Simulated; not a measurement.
# WC: single points about a listed cell

Aim: see how energy, forces, stress and gap of WC answer to further strains and shifts, swapped elements, distortions that keep the symmetry. Nothing is relaxed unless a step says so.

Method: DFT PBE, scalar-relativistic, plane waves, PAW.

1 further run of the same task is left out (it didn't finish).

### Step 1. The starting structure

The structure is cubic, space group Fm-3m (No. 225). The conventional cell has a = 4.385 Å, b = 4.385 Å, c = 4.385 Å, α = 90.00°, β = 90.00°, γ = 90.00°. Around W (site symmetry m-3m) lie 6 C at 2.19 Å. Around C (site symmetry m-3m) lie 6 W at 2.19 Å.

As a file:

```xyz
2
Lattice="0.0000 2.1927 2.1927 2.1927 0.0000 2.1927 2.1927 2.1927 0.0000" Properties=species:S:1:pos:R:3 pbc="T T T"
W     0.0000    0.0000    0.0000
C     2.1927    2.1927    2.1927
```

The structure comes from the Materials Project (structure only).

### Step 2. One element swapped, cell strained: C → Ge, first probe

What differs from the listed cell: Ge takes all sites of C, and lengths are scaled by 1.111 as a first guess of the size; strain xx, yy, zz, yz, xz, xy = +2.7, +2.7, +2.7, +0.0, +0.0, +0.0 %.

Input file input.yaml:

```yaml
crystal:
  lattice:
    - [0.0, 2.5010422196, 2.5010422196]
    - [2.5010422196, 0.0, 2.5010422196]
    - [2.5010422196, 2.5010422196, 0.0]
  atoms:
    - { symbol: W, position: [0.0, 0.0, 0.0] }
    - { symbol: Ge, position: [0.5, 0.5, 0.5] }
basis:
  ecutwfc: 420
kpoints:
  mp_grid: { grid: [6, 6, 6] }
hamiltonian:
  xc: pbe
scf:
  occupations: { method: gaussian, width: 0.1 }
output:
  forces: true
  stress: true
  eigenvalues: true
```

On the command line:

```bash
$ dft run input.yaml --threads 1 --pin off --max-ram 1331MiB --backend cpu --events-out ev --progress --plain --runs-dir out
```

What it wrote (excerpt; [...] marks lines left out):

```text
[...]
SCF converged after 6 iterations
Free energy (F): -14677.873003 eV
[...]
E sigma→0 (E₀):  -14677.865785 eV
Entropy (-TS):   -0.014436 eV (-7.218 meV/atom)
Fermi energy:    18.533935 eV
[...]
--- Forces (eV/Å), atoms counted from 1 ---
  atom   1  W     -0.00000000     0.00000000    -0.00000000
  atom   2  Ge     0.00000000    -0.00000000    -0.00000000
[...]
--- Stress (GPa, compression-positive) ---
       19.051559       0.000000       0.000000
       -0.000000      19.051559      -0.000000
        0.000000      -0.000000      19.051559
  P = ⅓ Tr σ = 19.0516 GPa (190.516 kbar)
--- Band table (eV; the first three rows and the last of 16) ---
  k-point 0: bands = ["-55.7459", "-20.0223", "-20.0223", "-20.0223", "-6.1046", "-6.1046", "-6.0290", "-6.0290", "-6.0290", "5.4789", "16.6731", "16.6731", "16.6731", "17.5818", "17.5818", "21.1381", "21.1381", "21.1381"]
[...]
```

Run time: 1.5 s. Hardware: 1 thread of Arm Neoverse N1, shared host; peak memory 0.29 GiB.

### Step 3. Substitution of an element, cell strained: C → Ge

input.yaml, as its differences from that of step 2:

```diff
@@ -11,3 +11,3 @@
 kpoints:
-  mp_grid: { grid: [6, 6, 6] }
+  mp_grid: { grid: [14, 14, 14] }
 hamiltonian:
@@ -20 +20,5 @@
   eigenvalues: true
+  write_density: true
+  write_potential: true
+  elf: true
+  volumetric_format: npy
```

On the command line:

```bash
$ dft run input.yaml --threads 1 --pin off --max-ram 1331MiB --backend cpu --events-out ev --progress --plain --runs-dir out
```

What it wrote (excerpt; [...] marks lines left out):

```text
Warning: RAYON_NUM_THREADS=1 ignored (pool sized by the plan → 1); use --threads N
[...]
Pseudopotentials: kind: paw
Pseudopotential: W, paw, valence charge 14, recommended cutoff 420 eV (normal), W.paw
Pseudopotential: Ge, paw, valence charge 14, recommended cutoff 420 eV (normal), Ge.paw
Functional definition: PBE
[...]
Crystal: 2 atoms, lattice volume = 31.289 Å³
Basis set: ecut = 420 eV, 609 PW (Γ), exchange–correlation on 48×48×48 points (8 copies of the dense FFT grid, shifted against one another)
Bands: 18, of which v1, the nominal top of the filled ones, is band 14 counted from 1 (13 counted from 0)
Symmetry: 48 space group operations
Space group: Fm-3m (ITA 225), of the structure as read, at distance tolerance 3.2e-5 Å
k-points: 104 of 2744
[...]
SCF iter   1: F=—  HF=-14677.895289 eV  |F-HF|=—  |Δ(HF+E_count)|=         —  Δρ=6.08e-3  dr2=1.38e-2  ethr=1.77e-3  ⟨swp⟩=5.1  Hψ=9394  notcnv=0
[...]
SCF iter   6: F=-14677.892282 eV  HF=-14677.892282 eV  |F-HF|=1.19e-8  |Δ(HF+E_count)|=   1.60e-7  Δρ=1.29e-5  dr2=5.04e-8  ethr=3.57e-10  ⟨swp⟩=6.6  Hψ=11787  notcnv=0
[...]
SCF converged after 6 iterations
Free energy (F): -14677.892282 eV
[...]
E sigma→0 (E₀):  -14677.885500 eV
Entropy (-TS):   -0.013565 eV (-6.783 meV/atom)
Fermi energy:    18.591012 eV
[...]
--- Forces (eV/Å), atoms counted from 1 ---
  atom   1  W     -0.00000000     0.00000000    -0.00000000
  atom   2  Ge     0.00000000    -0.00000000    -0.00000000
[...]
--- Stress (GPa, compression-positive) ---
       19.148815       0.000000      -0.000000
       -0.000000      19.148815       0.000000
       -0.000000      -0.000000      19.148815
  P = ⅓ Tr σ = 19.1488 GPa (191.488 kbar)
--- Band table (eV; the first three rows and the last of 104) ---
  k-point 0: bands = ["-55.7930", "-20.0644", "-20.0644", "-20.0644", "-6.0812", "-6.0812", "-6.0054", "-6.0054", "-6.0054", "5.4837", "16.6548", "16.6548", "16.6548", "17.5608", "17.5608", "21.1467", "21.1467", "21.1467"]
[...]
```

Wall time 6.7 s (1 thread of Arm Neoverse N1, shared host); peak memory 0.34 GiB.

Axes a, b and c in the maps are those of this run's conventional cell (a, b, c = 5.002, 5.002, 5.002 Å).

Density in a lattice plane of the grid's cell (edges 5.00 and 5.00 Å, at 0.000 of the third edge), which holds W and Ge.

Ten even steps from ' ' (0.22 e/Å³) to '@' (56.62 e/Å³):
```
                      --++--                    
                        ..                      
                                                
                                                
                                                
                                                
                                                
..                                              
++--                                          --
@@++..                                      ..++
++--                                          --
..                                              
                                                
                                                
                                                
                                                
                                                
                        ..                      
                      --++--                    
                    ..++@@++..                  
```
Columns run along the first of these edges and rows up along the second, over one cell in 24 and 20 even steps from the bottom left corner. Atoms in the plane (fractional): W at (0.00, 0.00), W at (0.50, 0.50), Ge at (0.00, 0.50), Ge at (0.50, 0.00).

ELF in the same plane.

Ten even steps from ' ' (0.00) to '@' (0.69):
```
--**@@@@**==++****==..      ..==****++==**@@@@++
@@@@@@##==--++****++--::..::--++****++--==##@@@@
%%%%**==----++####**++++++++++**####++----==**%%
====------==++**####**********####**++==------==
++++++++++++**++++++++++++++++++++++**++++++++++
******####**++==------======------==++**####****
++++++**####++----==**%%%%%%**==----++####**++++
..::--++****++--==##@@@@@@@@@@##==--++****++--::
    ..==****++==**@@@@**--++@@@@**==++****==..  
==    --++**++==##@@%%::  ::%%@@##==++**++--    
    ..==****++==**@@@@++--**@@@@**==++****==..  
..::--++****++--==##@@@@@@@@@@##==--++****++--::
++++++**####++----==**%%%%%%**==----++####**++++
******####**++==------======------==++**####****
++++++++++++**++++++++++++++++++++++**++++++++++
====------==++**####**********####**++==------==
%%%%**==----++####**++++++++++**####++----==**%%
@@@@@@##==--++****++--::..::--++****++--==##@@@@
--++@@@@**==++****==..      ..==****++==**@@@@**
  ::%%@@##==++**++--    ==    --++**++==##@@%%::
```
Columns run along the first of these edges and rows up along the second, over one cell in 24 and 20 even steps from the bottom left corner. Atoms in the plane (fractional): W at (0.00, 0.00), W at (0.50, 0.50), Ge at (0.00, 0.50), Ge at (0.50, 0.00).

Both are smooth fields of the valence electrons: close to the nuclei they are not physical.

Outside the cores ELF peaks at 0.52 beside Ge, off the lines to its neighbours, 1.2 Å from Ge.

### Step 4. Changing settings: hubbard.sites [{species: W, l: d, u_eff: 5.0}], hubbard.double_counting fll, scf.algorithm direct_min

input.yaml, as its differences from that of step 3:

```diff
@@ -14,11 +14,9 @@
   xc: pbe
+  hubbard: { sites: [{ species: W, l: d, u_eff: 5.0 }], double_counting: fll }
 scf:
   occupations: { method: gaussian, width: 0.1 }
+  algorithm: direct_min
 output:
   forces: true
+  eigenvalues: true
   stress: true
-  eigenvalues: true
-  write_density: true
-  write_potential: true
-  elf: true
-  volumetric_format: npy
```

On the command line:

```bash
$ dft run input.yaml --threads 1 --pin off --max-ram 1331MiB --backend cpu --events-out ev --progress --plain --runs-dir out
```

What it wrote (excerpt; [...] marks lines left out):

```text
Warning: RAYON_NUM_THREADS=1 ignored (pool sized by the plan → 1); use --threads N
W: projections on atomic orbitals take those of the free atom [Kr 4d10 4f14] 5s2 5p6 5d4 6s2, of charge +0.00 (hamiltonian.pseudopotentials.projection_atoms); the dataset's partial waves leave at most 6.5e-5 of an orbital's norm unspanned inside its sphere
Ge: projections on atomic orbitals take those of the free atom [Ar] 3d10 4s2 4p2, of charge +0.00 (hamiltonian.pseudopotentials.projection_atoms); the dataset's partial waves leave at most 1.2e-6 of an orbital's norm unspanned inside its sphere
[...]
[... 4 set-up lines as earlier in the session ...]
[...]
SCF converged after 6 iterations
Stability not checked: this state was not tested for a lower state beside it, because a direct minimisation reached the state, and no test of it is asked (direct_minimisation; see scf.lower_state_search)
Free energy (F): -14671.688365 eV
[...]
E sigma→0 (E₀):  -14671.682192 eV
Entropy (-TS):   -0.012345 eV (-6.173 meV/atom)
Fermi energy:    18.621403 eV
[...]
--- Forces (eV/Å), atoms counted from 1 ---
  atom   1  W     -0.00000000    -0.00000000    -0.00000000
  atom   2  Ge     0.00000000    -0.00000000     0.00000000
[...]
--- Stress (GPa, compression-positive) ---
       18.631681       0.000000       0.000000
        0.000000      18.631681       0.000000
       -0.000000       0.000000      18.631681
  P = ⅓ Tr σ = 18.6317 GPa (186.317 kbar)
--- Band table (eV; the first three rows and the last of 104) ---
  k-point 0: bands = ["-55.6647", "-19.9489", "-19.9489", "-19.9489", "-6.1328", "-6.1328", "-6.0560", "-6.0560", "-6.0560", "5.4755", "16.7672", "16.7672", "16.7672", "17.2107", "17.2107", "21.1341", "21.1341", "21.1341"]
[...]
Occupation matrices written to <dir>
```

It took 23 s on 1 thread of Arm Neoverse N1, shared host; peak memory 0.45 GiB.

| run | ending | energy change | pressure (GPa) | gap (eV) | force (eV/Å) | cycles | time |
| --- | --- | --- | --- | --- | --- | --- | --- |
| step 3 | converged | 0 | 19.1 | 0.00 | 0.00 | 6 | 6.7 s |
| variant | converged | +3.10 eV/atom (U changed: no physical gain or loss) | 18.6 | 0.00 | 0.00 | 6 | 23 s |

Changing the Hubbard U and solver moves the energy by +3.10 eV/atom, and the pressure goes from 19.1 to 18.6 GPa. The U term adds an energy of its own, so the shift says nothing about which run is better.

### Step 5. A distortion that keeps the symmetry

What differs from the listed cell: strain xx, yy, zz, yz, xz, xy = +3.1, +3.1, +3.1, +0.0, +0.0, +0.0 %.

Input file input.yaml:

```yaml
crystal:
  lattice:
    - [0.0, 2.2603063746, 2.2603063746]
    - [2.2603063746, 0.0, 2.2603063746]
    - [2.2603063746, 2.2603063746, 0.0]
  atoms:
    - { symbol: W, position: [0.0, 0.0, 0.0] }
    - { symbol: C, position: [0.5, 0.5, 0.5] }
basis:
  ecutwfc: 420
kpoints:
  mp_grid: { grid: [16, 16, 16] }
hamiltonian:
  xc: pbe
scf:
  occupations: { method: gaussian, width: 0.1 }
output:
  forces: true
  stress: true
  eigenvalues: true
  populations: true
```

On the command line:

```bash
$ dft run input.yaml --threads 1 --pin off --max-ram 1331MiB --backend cpu --events-out ev --progress --plain --runs-dir out
```

What it wrote (excerpt; [...] marks lines left out):

```text
Warning: RAYON_NUM_THREADS=1 ignored (pool sized by the plan → 1); use --threads N
[...]
[... 2 set-up lines as earlier in the session ...]
Pseudopotential: C, paw, valence charge 4, recommended cutoff 420 eV (normal), C.paw
[... 1 set-up line as earlier in the session ...]
[...]
Crystal: 2 atoms, lattice volume = 23.096 Å³
Basis set: ecut = 420 eV, 459 PW (Γ), exchange–correlation on 48×48×48 points (8 copies of the dense FFT grid, shifted against one another)
Bands: 13, of which v1, the nominal top of the filled ones, is band 9 counted from 1 (8 counted from 0)
[... 1 set-up line as earlier in the session ...]
Space group: Fm-3m (ITA 225), of the structure as read, at distance tolerance 2.8e-5 Å
k-points: 145 of 4096
[...]
SCF iter   1: F=—  HF=-10634.966938 eV  |F-HF|=—  |Δ(HF+E_count)|=         —  Δρ=6.54e-3  dr2=1.20e-2  ethr=1.77e-3  ⟨swp⟩=5.0  Hψ=20649  notcnv=0  defer=132
[...]
SCF converged after 6 iterations
Free energy (F): -10634.965129 eV
[...]
E sigma→0 (E₀):  -10634.962029 eV
Entropy (-TS):   -0.006199 eV (-3.100 meV/atom)
Fermi energy:    19.619077 eV
[...]
--- Forces (eV/Å), atoms counted from 1 ---
  atom   1  W     -0.00000000     0.00000000    -0.00000000
  atom   2  C      0.00000000    -0.00000000    -0.00000000
[...]
--- Stress (GPa, compression-positive) ---
      -28.207939       0.000000      -0.000000
        0.000000     -28.207939       0.000000
       -0.000000       0.000000     -28.207939
  P = ⅓ Tr σ = -28.2079 GPa (-282.079 kbar)
--- Band table (eV; the first three rows and the last of 145) ---
  k-point 0: bands = ["-55.8179", "-19.8541", "-19.8541", "-19.8541", "4.6092", "17.1822", "17.1822", "17.1822", "18.7267", "18.7267", "18.7267", "18.7286", "18.7286", "25.0769", "29.3789", "41.1506", "41.1506"]
[...]
--- Löwdin populations: 2 sites ---
  site symbol       q [e]
     0      W     13.1104
     1      C      4.8200
  spilling = 0.003862 (of n_electrons = 18.000000)
```

Wall time 7.7 s (1 thread of Arm Neoverse N1, shared host); peak memory 0.33 GiB.

Per atom:

| atom | Löwdin electrons |
| --- | --- |
| W1 | 13.11 |
| C2 | 4.82 |

(Part 1 of 2 ends here.)
